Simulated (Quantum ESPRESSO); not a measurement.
The system is LiRh.

```xyz
2
Lattice="2.6523 0.0000 0.0000 -1.3262 2.2970 0.0000 0.0000 0.0000 4.3266" Properties=species:S:1:pos:R:3 pbc="T T T"
Rh    1.3262    0.7657    0.0000
Li    0.0000    0.0000    2.1633
```

The cell comes from a database or a generator and needn't be the stable form of this composition.

| Item | Value |
| --- | --- |
| Program | Quantum ESPRESSO 7.5 |
| Task | phonons |
| Functional | AM05 |
| Potentials or basis | PseudoDojo 0.4.1 SR PBE standard |
| Cutoff | 1197 eV |
| Density cutoff | 4789 eV |
| k mesh | 11 × 11 × 6 |
| Occupations | cold, width 0.272 eV |
| Spin | no spin polarisation |
| Mixing beta | 0.5 |
| Most SCF iterations | 120 |
| SCF threshold | 4e-10 Ry |

The cell and the atoms were relaxed first, to 12.95 Å³/atom (a = 2.626 Å, b = 2.626 Å, c = 4.336 Å, α = 90.00°, β = 90.00°, γ = 120.00°), and the response was taken there.

```cif
data_structure
_symmetry_space_group_name_H-M 'P 1'
_symmetry_Int_Tables_number 1
_cell_length_a 2.6260
_cell_length_b 2.6260
_cell_length_c 4.3363
_cell_angle_alpha 90.000
_cell_angle_beta 90.000
_cell_angle_gamma 120.000
_cell_volume 25.90
loop_
_atom_site_label
_atom_site_type_symbol
_atom_site_fract_x
_atom_site_fract_y
_atom_site_fract_z
_atom_site_occupancy
Rh1 Rh 0.66667 0.33333 0.00000 1
Li1 Li 0.00000 0.00000 0.50000 1
```

**Question.** Which optical modes does the crystal have at the zone centre, and which show in infrared and Raman spectra?

**Answer.** The optical modes are E' + A''2. Infrared active: E' + A''2. Raman active: E'.

Optical modes at Γ, degenerate ones joined:
| cm⁻¹ | components | symmetry | active in |
| --- | --- | --- | --- |
| 173 | 2 | E' | IR and Raman |
| 428 | 1 | A''2 | IR |

Caveat: the mesh is thin for the phonons of a metal; the potentials were made for another functional, which shifts forces and pressure; before the sum rule the acoustic modes lie tens of cm⁻¹ from zero, a sign that the density grid also shifts the optical modes.

Cost: the AM05 phonon run behind this took 11 min on one thread of Arm Neoverse V1. The host was shared with other jobs, which can slow a run.
